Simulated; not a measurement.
# CuAu: lattice vibrations and screening, part 2 of 4

Aim: for CuAu, find the equilibrium cell, tighten the relaxation for response calculations, compute the phonons at Γ and, if it has a gap, its response to an electric field and read the electric field gradients at the nuclei.

DFT PBEsol, scalar-relativistic, plane waves, PAW. Earlier steps stand in the parts before.

**3. Full relaxation**

input.yaml

```yaml
crystal:
  lattice:
    - [2.8107494552, 0.0, 0.0]
    - [0.0, 2.8107494552, 0.0]
    - [0.0, 0.0, 3.685]
  atoms:
    - { symbol: Cu, position: [0.5, 0.5, 0.5] }
    - { symbol: Au, position: [0.0, 0.0, 0.0] }
basis:
  ecutwfc: 420
kpoints:
  mp_grid: { grid: [14, 14, 12] }
hamiltonian:
  xc: pbesol
scf:
  occupations: { method: gaussian, width: 0.1 }
output:
  forces: true
  stress: true
  eigenvalues: true
relax:
  adjacent_minimum: "off"
  f_tol: 0.005
  max_steps: 80
  cell: { stress_tol: 0.05 }
```

Started as:

```
$ dft run input.yaml --threads 1 --pin off --max-ram 2560MiB --backend cpu --events-out ev --progress --plain --runs-dir out
```

Log:

```text
Warning: RAYON_NUM_THREADS=1 ignored (pool sized by the plan → 1); use --threads N
Engine: dft, aarch64-unknown-linux-gnu
Pseudopotentials: kind: paw
Pseudopotential: Cu, paw, valence charge 19, recommended cutoff 420 eV (normal), Cu.paw
Pseudopotential: Au, paw, valence charge 19, recommended cutoff 420 eV (normal), Au.paw
Functional definition: PBEsol
  exchange = pbesol_x
  correlation = pbesol_c
Crystal: 2 atoms, lattice volume = 29.113 Å³
Basis set: ecut = 420 eV, 553 PW (Γ), exchange–correlation on 40×40×50 points (8 copies of the dense FFT grid, shifted against one another)
Bands: 23, of which v1, the nominal top of the filled ones, is band 19 counted from 1 (18 counted from 0)
Symmetry: 16 space group operations
Space group: P4/mmm (ITA 123), of the structure as read, at distance tolerance 3.1e-5 Å
k-points: 252 of 2352
Non-local potential: Cu, projectors of the file, l = 0: 3, l = 1: 2, l = 2: 3, l = 3: 1
Non-local potential: Au, projectors of the file, l = 0: 3, l = 1: 2, l = 2: 2, l = 3: 1
PAW form: soft (Blöchl's): semilocal exchange-correlation on the pseudo side does not see the compensation charge
PAW frozen core: Cu, regenerated for the run's functional, and the local potential with it (the file was generated under x = pbe(κ = 0.804, μ = 0.2195149727645171), c = pbe(β = 0.06672455060314922))
PAW frozen core: Au, regenerated for the run's functional, and the local potential with it (the file was generated under x = pbe(κ = 0.804, μ = 0.2195149727645171), c = pbe(β = 0.06672455060314922))
PAW one-centre angular grid: Cu, 590 points (default); XC on 64 Gauss nodes
PAW one-centre angular grid: Au, 590 points (default); XC on 64 Gauss nodes
Initial density: superposition of atomic densities (neutral atoms: chi_scale 0, normalization atom), corrected by the library's trained network
Initial wavefunctions: pseudopotential atomic-orbital guess
Functional: x = pbesol(κ = 0.804, μ = 0.12345679012345678), c = pbesol(β = 0.046)
SCF iter   1: F=—  HF=-19595.985412 eV  |F-HF|=—  |Δ(HF+E_count)|=         —  Δρ=1.71e-2  dr2=5.12e-2  ethr=1.77e-3  ⟨swp⟩=5.0  Hψ=21743  notcnv=0
preconditioner: auto → Kerker (q_TF=auto, 2.852 Å⁻¹)  [metal: Δε(μ)=0.022 eV  Ē_g=10.588 eV  σ=0.100 eV  W_gap=0.12  n_scr=14 (ndim 8)  ℏωp=32.3 eV  f_vac=0.000  D(μ)=0.63/eV (n_scr^D=2)]
SCF iter   2: F=—  HF=-19595.976651 eV  |F-HF|=—  |Δ(HF+E_count)|=   8.76e-3  Δρ=2.99e-3  dr2=2.15e-3  ethr=1.35e-4  ⟨swp⟩=2.0  Hψ=10044  notcnv=0  defer=29
SCF iter   3: F=—  HF=-19595.975918 eV  |F-HF|=—  |Δ(HF+E_count)|=   7.34e-4  Δρ=2.21e-3  dr2=1.19e-3  ethr=5.65e-6  ⟨swp⟩=2.8  Hψ=10347  notcnv=0  defer=29
SCF iter   4: F=—  HF=-19595.975573 eV  |F-HF|=—  |Δ(HF+E_count)|=   3.45e-4  Δρ=3.14e-4  dr2=3.29e-5  ethr=3.13e-6  ⟨swp⟩=2.6  Hψ=8263  notcnv=0  defer=29
SCF iter   5: F=—  HF=-19595.975593 eV  |F-HF|=—  |Δ(HF+E_count)|=   2.06e-5  Δρ=1.12e-4  dr2=2.98e-6  ethr=8.67e-8  ⟨swp⟩=2.1  Hψ=7848  notcnv=0  defer=29
SCF iter   6: F=—  HF=-19595.975593 eV  |F-HF|=—  |Δ(HF+E_count)|=   6.09e-7  Δρ=2.84e-5  dr2=3.30e-7  ethr=7.84e-9  ⟨swp⟩=2.6  Hψ=9663  notcnv=0  defer=29
SCF iter   7: F=-19595.975593 eV  HF=-19595.975593 eV  |F-HF|=4.54e-8  |Δ(HF+E_count)|=   5.19e-8  Δρ=1.10e-5  dr2=6.57e-8  ethr=2.63e-10  ⟨swp⟩=4.7  Hψ=21133  notcnv=0
SCF 1 converged in 7 iterations: F = -19595.975593 eV  dr2 = 6.57e-8
relax step   1: F+E_penalty+E_count = -19595.97559272 eV  Δ(F+E_penalty+E_count) = +0.000e0 eV  max|allowed force component| = 1.041e-28 eV/Å  Δτ_max = 0.0000 Å  P = -3.734 GPa  Ω = 29.113 Å³  (7 SCF iters, dr2 threshold 1.00e-7 eV, accepted)
Crystal: 2 atoms, lattice volume = 28.186 Å³
Basis set: ecut = 420 eV, 545 PW (Γ), exchange–correlation on 40×40×50 points (8 copies of the dense FFT grid, shifted against one another)
Initial density: handed on by an earlier stage of this run
Initial wavefunctions: those handed on with the density
iter 1 solved again at ethr=2.42e-5 eV; its pass at ethr=3.10e-3 eV (dr2=9.18e-3 eV) is discarded
SCF iter   1: F=—  HF=-19595.986208 eV  |F-HF|=—  |Δ(HF+E_count)|=         —  Δρ=4.61e-3  dr2=9.31e-3  ethr=2.42e-5  ⟨swp⟩=1.7  Hψ=28447  notcnv=0
preconditioner: auto → Kerker (q_TF=auto, 2.868 Å⁻¹)  [metal: Δε(μ)=0.018 eV  Ē_g=10.917 eV  σ=0.100 eV  W_gap=0.10  n_scr=14 (ndim 8)  ℏωp=32.8 eV  f_vac=0.000  D(μ)=0.64/eV (n_scr^D=2)]
SCF iter   2: F=—  HF=-19595.984565 eV  |F-HF|=—  |Δ(HF+E_count)|=   1.64e-3  Δρ=2.57e-3  dr2=3.23e-3  ethr=2.42e-5  ⟨swp⟩=1.0  Hψ=5798  notcnv=0
SCF iter   3: F=—  HF=-19595.983745 eV  |F-HF|=—  |Δ(HF+E_count)|=   8.20e-4  Δρ=6.57e-4  dr2=1.20e-4  ethr=8.51e-6  ⟨swp⟩=2.2  Hψ=6975  notcnv=0
SCF iter   4: F=—  HF=-19595.983730 eV  |F-HF|=—  |Δ(HF+E_count)|=   1.59e-5  Δρ=5.79e-4  dr2=8.11e-5  ethr=3.15e-7  ⟨swp⟩=2.0  Hψ=10080  notcnv=0
SCF iter   5: F=—  HF=-19595.983712 eV  |F-HF|=—  |Δ(HF+E_count)|=   1.73e-5  Δρ=9.66e-5  dr2=3.46e-6  ethr=2.13e-7  ⟨swp⟩=2.0  Hψ=7097  notcnv=0
SCF iter   6: F=—  HF=-19595.983712 eV  |F-HF|=—  |Δ(HF+E_count)|=   4.93e-7  Δρ=3.00e-5  dr2=2.89e-7  ethr=9.12e-9  ⟨swp⟩=2.0  Hψ=8492  notcnv=0
SCF iter   7: F=-19595.983712 eV  HF=-19595.983712 eV  |F-HF|=2.34e-8  |Δ(HF+E_count)|=   1.03e-7  Δρ=7.77e-6  dr2=2.55e-8  ethr=5.26e-10  ⟨swp⟩=4.8  Hψ=23119  notcnv=0
SCF 2 converged in 7 iterations: F = -19595.983712 eV  dr2 = 2.55e-8
relax step   2: F+E_penalty+E_count = -19595.98371175 eV  Δ(F+E_penalty+E_count) = -8.119e-3 eV  max|allowed force component| = 9.466e-30 eV/Å  Δτ_max = 0.0000 Å  P = +1.571 GPa  Ω = 28.186 Å³  energy of the carried Pulay correction = +4.419e-4 eV  (7 SCF iters, dr2 threshold 2.00e-7 eV, accepted)
Crystal: 2 atoms, lattice volume = 28.429 Å³
iter 1 solved again at ethr=2.72e-6 eV; its pass at ethr=3.10e-3 eV (dr2=1.03e-3 eV) is discarded
SCF iter   1: F=—  HF=-19595.985665 eV  |F-HF|=—  |Δ(HF+E_count)|=         —  Δρ=1.54e-3  dr2=1.09e-3  ethr=2.72e-6  ⟨swp⟩=2.1  Hψ=28084  notcnv=0
preconditioner: auto → Kerker (q_TF=auto, 2.863 Å⁻¹)  [metal: Δε(μ)=0.027 eV  Ē_g=10.863 eV  σ=0.100 eV  W_gap=0.15  n_scr=14 (ndim 8)  ℏωp=32.7 eV  f_vac=0.000  D(μ)=0.58/eV (n_scr^D=2)]
SCF iter   2: F=—  HF=-19595.985491 eV  |F-HF|=—  |Δ(HF+E_count)|=   1.73e-4  Δρ=8.38e-4  dr2=3.62e-4  ethr=2.72e-6  ⟨swp⟩=1.0  Hψ=5798  notcnv=0
SCF iter   3: F=—  HF=-19595.985395 eV  |F-HF|=—  |Δ(HF+E_count)|=   9.65e-5  Δρ=2.00e-4  dr2=2.38e-5  ethr=9.53e-7  ⟨swp⟩=1.8  Hψ=7116  notcnv=0
SCF iter   4: F=—  HF=-19595.985393 eV  |F-HF|=—  |Δ(HF+E_count)|=   2.20e-6  Δρ=1.56e-4  dr2=3.93e-6  ethr=6.27e-8  ⟨swp⟩=2.3  Hψ=7748  notcnv=0
SCF iter   5: F=—  HF=-19595.985392 eV  |F-HF|=—  |Δ(HF+E_count)|=   1.03e-6  Δρ=4.37e-5  dr2=5.80e-7  ethr=1.03e-8  ⟨swp⟩=2.0  Hψ=10181  notcnv=0
SCF iter   6: F=-19595.985392 eV  HF=-19595.985392 eV  |F-HF|=3.88e-8  |Δ(HF+E_count)|=   1.75e-7  Δρ=1.21e-5  dr2=5.86e-8  ethr=5.26e-10  ⟨swp⟩=5.0  Hψ=24118  notcnv=0
SCF 3 converged in 6 iterations: F = -19595.985392 eV  dr2 = 5.86e-8
relax step   3: F+E_penalty+E_count = -19595.98539154 eV  Δ(F+E_penalty+E_count) = -1.680e-3 eV  max|allowed force component| = 2.662e-30 eV/Å  Δτ_max = 0.0000 Å  P = +0.056 GPa  Ω = 28.429 Å³  energy of the carried Pulay correction = +3.247e-4 eV  (6 SCF iters, dr2 threshold 2.00e-7 eV, accepted)
Crystal: 2 atoms, lattice volume = 28.470 Å³
iter 1 solved again at ethr=7.69e-7 eV; its pass at ethr=3.10e-3 eV (dr2=2.92e-4 eV) is discarded
SCF iter   1: F=—  HF=-19595.986278 eV  |F-HF|=—  |Δ(HF+E_count)|=         —  Δρ=1.06e-3  dr2=3.23e-4  ethr=7.69e-7  ⟨swp⟩=2.2  Hψ=32055  notcnv=0
preconditioner: auto → Kerker (q_TF=auto, 2.863 Å⁻¹)  [metal: Δε(μ)=0.028 eV  Ē_g=10.847 eV  σ=0.100 eV  W_gap=0.16  n_scr=14 (ndim 8)  ℏωp=32.6 eV  f_vac=0.000  D(μ)=0.54/eV (n_scr^D=2)]
SCF iter   2: F=—  HF=-19595.986230 eV  |F-HF|=—  |Δ(HF+E_count)|=   4.79e-5  Δρ=5.38e-4  dr2=1.03e-4  ethr=7.69e-7  ⟨swp⟩=1.0  Hψ=5796  notcnv=0
SCF iter   3: F=—  HF=-19595.986205 eV  |F-HF|=—  |Δ(HF+E_count)|=   2.55e-5  Δρ=2.50e-4  dr2=1.94e-5  ethr=2.71e-7  ⟨swp⟩=2.4  Hψ=8690  notcnv=0
SCF iter   4: F=—  HF=-19595.986201 eV  |F-HF|=—  |Δ(HF+E_count)|=   4.15e-6  Δρ=8.27e-5  dr2=2.04e-6  ethr=5.10e-8  ⟨swp⟩=2.0  Hψ=7159  notcnv=0
iter 5 did not close the SCF: its close was put off for the readings that it lacked (scf_convergence_deferred on its scf_iter line)
SCF iter   5: F=-19595.986200 eV  HF=-19595.986200 eV  |F-HF|=9.26e-8  |Δ(HF+E_count)|=   5.91e-7  Δρ=1.72e-5  dr2=1.50e-7  ethr=5.38e-9  ⟨swp⟩=2.0  Hψ=8432  notcnv=0
SCF iter   6: F=-19595.986200 eV  HF=-19595.986200 eV  |F-HF|=7.97e-9  |Δ(HF+E_count)|=   4.38e-8  Δρ=5.16e-6  dr2=9.31e-9  ethr=3.95e-10  ⟨swp⟩=3.0  Hψ=21339  notcnv=0
SCF 4 converged in 6 iterations: F = -19595.986200 eV  dr2 = 9.31e-9
relax step   4: F+E_penalty+E_count = -19595.98620001 eV  Δ(F+E_penalty+E_count) = -8.085e-4 eV  max|allowed force component| = 4.733e-30 eV/Å  Δτ_max = 0.0000 Å  P = -0.218 GPa  Ω = 28.470 Å³  energy of the carried Pulay correction = +3.047e-4 eV  (6 SCF iters, dr2 threshold 2.00e-7 eV, accepted)
Crystal: 2 atoms, lattice volume = 28.445 Å³
Basis set: ecut = 420 eV, 543 PW (Γ), exchange–correlation on 40×40×50 points (8 copies of the dense FFT grid, shifted against one another)
iter 1 solved again at ethr=2.14e-6 eV; its pass at ethr=3.10e-3 eV (dr2=8.14e-4 eV) is discarded
SCF iter   1: F=—  HF=-19595.987410 eV  |F-HF|=—  |Δ(HF+E_count)|=         —  Δρ=1.84e-3  dr2=7.19e-4  ethr=2.14e-6  ⟨swp⟩=2.0  Hψ=34044  notcnv=0
preconditioner: auto → Kerker (q_TF=auto, 2.863 Å⁻¹)  [metal: Δε(μ)=0.030 eV  Ē_g=10.837 eV  σ=0.100 eV  W_gap=0.17  n_scr=14 (ndim 8)  ℏωp=32.7 eV  f_vac=0.000  D(μ)=0.45/eV (n_scr^D=0)]
SCF iter   2: F=—  HF=-19595.987285 eV  |F-HF|=—  |Δ(HF+E_count)|=   1.25e-4  Δρ=9.60e-4  dr2=2.36e-4  ethr=1.89e-6  ⟨swp⟩=1.0  Hψ=5796  notcnv=0
SCF iter   3: F=—  HF=-19595.987211 eV  |F-HF|=—  |Δ(HF+E_count)|=   7.42e-5  Δρ=4.42e-4  dr2=5.13e-5  ethr=6.21e-7  ⟨swp⟩=2.2  Hψ=8462  notcnv=0
SCF iter   4: F=—  HF=-19595.987202 eV  |F-HF|=—  |Δ(HF+E_count)|=   8.73e-6  Δρ=1.28e-4  dr2=4.62e-6  ethr=1.35e-7  ⟨swp⟩=2.0  Hψ=7293  notcnv=0
SCF iter   5: F=—  HF=-19595.987201 eV  |F-HF|=—  |Δ(HF+E_count)|=   1.25e-6  Δρ=2.67e-5  dr2=2.96e-7  ethr=1.22e-8  ⟨swp⟩=2.2  Hψ=7969  notcnv=0
SCF iter   6: F=-19595.987201 eV  HF=-19595.987201 eV  |F-HF|=2.30e-8  |Δ(HF+E_count)|=   9.19e-9  Δρ=1.13e-5  dr2=4.31e-8  ethr=5.26e-10  ⟨swp⟩=5.4  Hψ=25176  notcnv=0
SCF 5 converged in 6 iterations: F = -19595.987201 eV  dr2 = 4.31e-8
relax step   5: F+E_penalty+E_count = -19595.98720074 eV  Δ(F+E_penalty+E_count) = -1.001e-3 eV  max|allowed force component| = 6.015e-30 eV/Å  Δτ_max = 0.0000 Å  P = -0.117 GPa  Ω = 28.445 Å³  energy of the carried Pulay correction = +3.163e-4 eV  (6 SCF iters, dr2 threshold 2.00e-7 eV, accepted)
Crystal: 2 atoms, lattice volume = 28.420 Å³
iter 1 solved again at ethr=3.56e-7 eV; its pass at ethr=3.10e-3 eV (dr2=1.35e-4 eV) is discarded
SCF iter   1: F=—  HF=-19595.987347 eV  |F-HF|=—  |Δ(HF+E_count)|=         —  Δρ=8.49e-4  dr2=1.43e-4  ethr=3.56e-7  ⟨swp⟩=2.3  Hψ=34610  notcnv=0
preconditioner: auto → Kerker (q_TF=auto, 2.864 Å⁻¹)  [metal: Δε(μ)=0.006 eV  Ē_g=10.841 eV  σ=0.100 eV  W_gap=0.03  n_scr=14 (ndim 8)  ℏωp=32.7 eV  f_vac=0.000  D(μ)=0.40/eV (n_scr^D=0)]
SCF iter   2: F=—  HF=-19595.987322 eV  |F-HF|=—  |Δ(HF+E_count)|=   2.56e-5  Δρ=4.62e-4  dr2=5.14e-5  ethr=3.56e-7  ⟨swp⟩=1.0  Hψ=5796  notcnv=0
SCF iter   3: F=—  HF=-19595.987306 eV  |F-HF|=—  |Δ(HF+E_count)|=   1.60e-5  Δρ=1.58e-4  dr2=6.84e-6  ethr=1.35e-7  ⟨swp⟩=2.5  Hψ=9370  notcnv=0
SCF iter   4: F=—  HF=-19595.987304 eV  |F-HF|=—  |Δ(HF+E_count)|=   1.66e-6  Δρ=6.40e-5  dr2=9.06e-7  ethr=1.80e-8  ⟨swp⟩=2.2  Hψ=7766  notcnv=0
iter 5 did not close the SCF: its close was put off for the readings that it lacked (scf_convergence_deferred on its scf_iter line)
SCF iter   5: F=-19595.987304 eV  HF=-19595.987304 eV  |F-HF|=5.28e-8  |Δ(HF+E_count)|=   2.29e-7  Δρ=1.55e-5  dr2=8.89e-8  ethr=2.38e-9  ⟨swp⟩=2.4  Hψ=8329  notcnv=0
SCF iter   6: F=-19595.987304 eV  HF=-19595.987304 eV  |F-HF|=4.04e-9  |Δ(HF+E_count)|=   1.68e-8  Δρ=5.38e-6  dr2=8.98e-9  ethr=2.34e-10  ⟨swp⟩=3.0  Hψ=23338  notcnv=0
SCF 6 converged in 6 iterations: F = -19595.987304 eV  dr2 = 8.98e-9
relax step   6: F+E_penalty+E_count = -19595.98730363 eV  Δ(F+E_penalty+E_count) = -1.029e-4 eV  max|allowed force component| = 2.564e-30 eV/Å  Δτ_max = 0.0000 Å  P = +0.004 GPa  Ω = 28.420 Å³  energy of the carried Pulay correction = +3.281e-4 eV  (6 SCF iters, dr2 threshold 1.62e-7 eV, accepted)
Crystal: 2 atoms, lattice volume = 28.424 Å³
iter 1 solved again at ethr=1.15e-7 eV; its pass at ethr=3.10e-3 eV (dr2=4.35e-5 eV) is discarded
SCF iter   1: F=—  HF=-19595.987316 eV  |F-HF|=—  |Δ(HF+E_count)|=         —  Δρ=2.56e-4  dr2=1.35e-5  ethr=1.15e-7  ⟨swp⟩=3.0  Hψ=31764  notcnv=0
preconditioner: auto → Kerker (q_TF=auto, 2.864 Å⁻¹)  [metal: Δε(μ)=0.027 eV  Ē_g=10.842 eV  σ=0.100 eV  W_gap=0.15  n_scr=14 (ndim 8)  ℏωp=32.7 eV  f_vac=0.000  D(μ)=0.41/eV (n_scr^D=0)]
SCF iter   2: F=—  HF=-19595.987324 eV  |F-HF|=—  |Δ(HF+E_count)|=   8.07e-6  Δρ=1.38e-4  dr2=4.63e-6  ethr=3.54e-8  ⟨swp⟩=1.0  Hψ=5796  notcnv=0
SCF iter   3: F=—  HF=-19595.987318 eV  |F-HF|=—  |Δ(HF+E_count)|=   6.73e-6  Δρ=5.54e-5  dr2=7.99e-7  ethr=1.22e-8  ⟨swp⟩=2.2  Hψ=8551  notcnv=0
SCF iter   4: F=—  HF=-19595.987317 eV  |F-HF|=—  |Δ(HF+E_count)|=   1.98e-7  Δρ=1.80e-5  dr2=7.82e-8  ethr=2.10e-9  ⟨swp⟩=2.1  Hψ=7658  notcnv=0
iter 5 did not close the SCF: its close was put off for the readings that it lacked (scf_convergence_deferred on its scf_iter line)
SCF iter   5: F=-19595.987317 eV  HF=-19595.987317 eV  |F-HF|=2.90e-9  |Δ(HF+E_count)|=   2.06e-8  Δρ=3.50e-6  dr2=5.76e-9  ethr=2.06e-10  ⟨swp⟩=2.3  Hψ=8161  notcnv=0
SCF iter   6: F=-19595.987317 eV  HF=-19595.987317 eV  |F-HF|=3.78e-10  |Δ(HF+E_count)|=  8.37e-10  Δρ=1.50e-6  dr2=7.39e-10  ethr=1.52e-11  ⟨swp⟩=3.0  Hψ=23766  notcnv=0
SCF 7 converged in 6 iterations: F = -19595.987317 eV  dr2 = 7.39e-10
relax step   7: F+E_penalty+E_count = -19595.98731736 eV  Δ(F+E_penalty+E_count) = -1.373e-5 eV  max|allowed force component| = 3.254e-30 eV/Å  Δτ_max = 0.0000 Å  P = -0.007 GPa  Ω = 28.424 Å³  energy of the carried Pulay correction = +3.265e-4 eV  (6 SCF iters, dr2 threshold 1.02e-8 eV, accepted)
Basis set: ecut = 420 eV, 543 PW (Γ), exchange–correlation on 40×40×48 points (8 copies of the dense FFT grid, shifted against one another)
Initial wavefunctions: pseudopotential atomic-orbital guess (no wavefunctions were taken with the density)
iter 1 solved again at ethr=4.28e-9 eV; its pass at ethr=3.10e-3 eV (dr2=1.63e-6 eV) is discarded
SCF iter   1: F=—  HF=-19595.986945 eV  |F-HF|=—  |Δ(HF+E_count)|=         —  Δρ=2.15e-4  dr2=6.54e-7  ethr=4.28e-9  ⟨swp⟩=3.7  Hψ=40440  notcnv=0
preconditioner: auto → Kerker (q_TF=auto, 2.864 Å⁻¹)  [metal: Δε(μ)=0.026 eV  Ē_g=10.842 eV  σ=0.100 eV  W_gap=0.14  n_scr=14 (ndim 8)  ℏωp=32.7 eV  f_vac=0.000  D(μ)=0.41/eV (n_scr^D=0)]
SCF iter   2: F=—  HF=-19595.986942 eV  |F-HF|=—  |Δ(HF+E_count)|=   2.94e-6  Δρ=1.18e-4  dr2=5.20e-7  ethr=1.72e-9  ⟨swp⟩=2.8  Hψ=10190  notcnv=0
SCF iter   3: F=—  HF=-19595.986944 eV  |F-HF|=—  |Δ(HF+E_count)|=   1.39e-6  Δρ=2.45e-5  dr2=1.19e-8  ethr=1.37e-9  ⟨swp⟩=1.1  Hψ=5851  notcnv=0
SCF iter   4: F=—  HF=-19595.986944 eV  |F-HF|=—  |Δ(HF+E_count)|=   4.85e-8  Δρ=2.47e-6  dr2=1.26e-9  ethr=3.12e-11  ⟨swp⟩=2.0  Hψ=10599  notcnv=0
SCF iter   5: F=—  HF=-19595.986944 eV  |F-HF|=—  |Δ(HF+E_count)|=   2.31e-9  Δρ=7.75e-7  dr2=4.88e-11  ethr=3.32e-12  ⟨swp⟩=2.0  Hψ=10569  notcnv=0
SCF iter   6: F=-19595.986944 eV  HF=-19595.986944 eV  |F-HF|=0.00e0  |Δ(HF+E_count)|=  5.46e-11  Δρ=2.13e-7  dr2=6.66e-12  ethr=1.00e-12  ⟨swp⟩=5.4  Hψ=25530  notcnv=0
SCF 8 converged in 6 iterations: F = -19595.986944 eV  dr2 = 6.66e-12
relax step   8: F+E_penalty+E_count = -19595.98694356 eV  Δ(F+E_penalty+E_count) = +3.738e-4 eV  max|allowed force component| = 1.479e-30 eV/Å  Δτ_max = 0.0000 Å  P = +0.001 GPa  Ω = 28.424 Å³  stress off target by 1.99e-3 GPa  SCF on the basis re-selected at this cell (its energy is not comparable with the rows above)  (6 SCF iters)
basis re-selected at this cell: Δ(F+E_penalty+E_count) = +3.738e-4 eV, ΔP = +0.008 GPa vs the last step (what re-selecting the basis moved, of the pressure what is left beyond the Pulay correction that the steps carried, after the strain that the cell walked since its last selection, with what the two solves' SCF thresholds leave and, on support functions, any second-order correction that the steps lacked; it is no measure of the basis error at this ecutwfc). The dense FFT grid was sized anew with the basis: this SCF ran on 20×20×24 points, the steps before it on 20×20×25, so part of this shift can come from that change (see relax.cell in the input reference). This SCF's stress stands 1.99e-3 GPa from its target on what of the cell is left free (relax.cell.stress_tol is 5.00e-2 GPa) and its largest allowed force component is 1.48e-30 eV/Å (relax.f_tol is 5.00e-3 eV/Å): within both
SCF converged after 6 iterations
Free energy (F): -19595.986944 eV
Harris-Foulkes:  -19595.986944 eV  (|F-HF|=0.00e0)
Internal energy: -19595.984881 eV  (E = F + TS)
E sigma→0 (E₀):  -19595.985912 eV
Entropy (-TS):   -0.002062 eV (-1.031 meV/atom)
Fermi energy:    19.396389 eV
--- Per-component energies (eV) ---
  E_band       = -543.174815
  E_kinetic    = 905.123882
  E_local      = -5819.370155  (includes V_loc(G=0)·N_el)
  E_nonlocal   = 472.774935
  E_hartree    = 2554.132200
  E_xc         = -315.794871
  E_vxc        = -390.259252  (∫ρ·V_xc dr)
  E_paw        = -11195.502533  (= ΣΔE_a)
  E_vpaw       = -819.709993  (= ΣTr[D̂ρ^β])
  E_aug_tail   = 0.001580  (compensation charges beyond the density's cutoff)
  E_ewald      = -6197.865600
  E_core_change = 0.515681  (= ΣΔE_core)
  E_smearing   = -0.002062  (= −TS)
  E_closure    = -0.000000  (closes the sum)
  Σ components = -19595.986944   (vs F -19595.986944, Δ=0.00e0)
--- Forces (eV/Å), atoms counted from 1 ---
  atom   1  Cu     0.00000000     0.00000000     0.00000000
  atom   2  Au     0.00000000     0.00000000     0.00000000
  max |Σ_I F_I| component: 3.35e-30 eV/Å
--- Stress (GPa, compression-positive) ---
        0.001987       0.000000       0.000000
        0.000000       0.001987       0.000000
        0.000000       0.000000      -0.001119
  P = ⅓ Tr σ = 0.0010 GPa (0.010 kbar)
--- Band table (eV; the first three rows and the last of 252) ---
  k-point 0: bands = ["-92.6354", "-86.5305", "-50.1808", "-50.1623", "-50.1623", "-37.9086", "-37.8557", "-37.8557", "9.3375", "12.7055", "12.8233", "15.1981", "15.1981", "16.1864", "16.6128", "17.2972", "17.7090", "17.9299", "17.9299", "22.1272", "28.5308", "28.8253", "28.8253"]
  k-point 1: bands = ["-92.6354", "-86.5305", "-50.1808", "-50.1623", "-50.1623", "-37.9092", "-37.8557", "-37.8557", "9.4318", "12.7263", "12.8585", "15.2132", "15.2132", "16.2041", "16.5824", "17.2758", "17.6885", "17.8651", "17.8651", "21.5394", "29.0117", "29.0117", "29.2557"]
  k-point 2: bands = ["-92.6354", "-86.5304", "-50.1809", "-50.1623", "-50.1623", "-37.9110", "-37.8556", "-37.8556", "9.7076", "12.7849", "12.9574", "15.2576", "15.2576", "16.2552", "16.4976", "17.2118", "17.6299", "17.6894", "17.6894", "20.2616", "29.5509", "29.5509", "30.9388"]
  k-point 251: bands = ["-92.6334", "-86.5198", "-50.1786", "-50.1772", "-50.1772", "-37.9856", "-37.9856", "-37.8922", "12.7420", "13.4861", "13.4861", "15.7938", "16.0677", "16.0677", "16.3118", "17.2351", "17.6240", "17.6761", "24.5406", "24.9305", "24.9305", "25.3632", "26.1153"]
--- Relaxed structure (7 steps of the walk, 7 accepted, 1 SCFs on fresh bases) ---
  F+E_penalty+E_count = -19595.98694356 eV   max|allowed force component| = 1.479e-30 eV/Å   (the final SCF, on the basis selected at the relaxed cell)
  cell:  # Å, volume = 28.4238 Å³
    - [2.8342699316639055, 4.927122930656839e-33, 4.1572599727417086e-33]
    - [5.630997635036387e-33, 2.8342699316639055, -1.9356554370437585e-33]
    - [5.6233530167084103e-33, -2.5377182844632826e-33, 3.5383398781888054]
  atoms:
    - { symbol: Cu, position: [0.5, 0.5, 0.5] }
    - { symbol: Au, position: [-7.028501961770784e-35, 5.498006556600229e-34, 1.108489577853435e-34] }
```

Run time: 2.1 min. Hardware: 1 thread of Arm Neoverse N1, shared host; peak memory 0.43 GiB.

Step by step:

| step | energy from step 1 (eV/cell) | largest force component (eV/Å) | pressure (GPa) | volume (Å³) |
| --- | --- | --- | --- | --- |
| 1 | 0.0000 | 0.0000 | -3.73 | 29.11 |
| 2 | -0.0081 | 0.0000 | 1.57 | 28.19 |
| 3 | -0.0098 | 0.0000 | 0.06 | 28.43 |
| 4 | -0.0106 | 0.0000 | -0.22 | 28.47 |
| 5 | -0.0116 | 0.0000 | -0.12 | 28.45 |
| 6 | -0.0117 | 0.0000 | 0.00 | 28.42 |
| 7 | -0.0117 | 0.0000 | -0.01 | 28.42 |
| 8 | -0.0114 | 0.0000 | 0.00 | 28.42 |

Step 1 is the start. Step 8 repeats the geometry before it on a plane-wave basis chosen anew for that cell, so its energy need not be comparable with the rows above.

|  | before | after | change |
| --- | --- | --- | --- |
| a (Å) | 2.811 | 2.834 | +0.8 % |
| b (Å) | 2.811 | 2.834 | +0.8 % |
| c (Å) | 3.685 | 3.538 | -4.0 % |
| volume (Å³/atom) | 14.56 | 14.21 | -2.4 % |
| shortest distance (Å) | 2.710 | 2.673 | -1.4 % |
| space group (0.01 Å) | P4/mmm | P4/mmm | same |

The run keeps the 16 symmetry operations of the start, so it could not have lowered the symmetry.

(Part 2 of 4 ends here.)
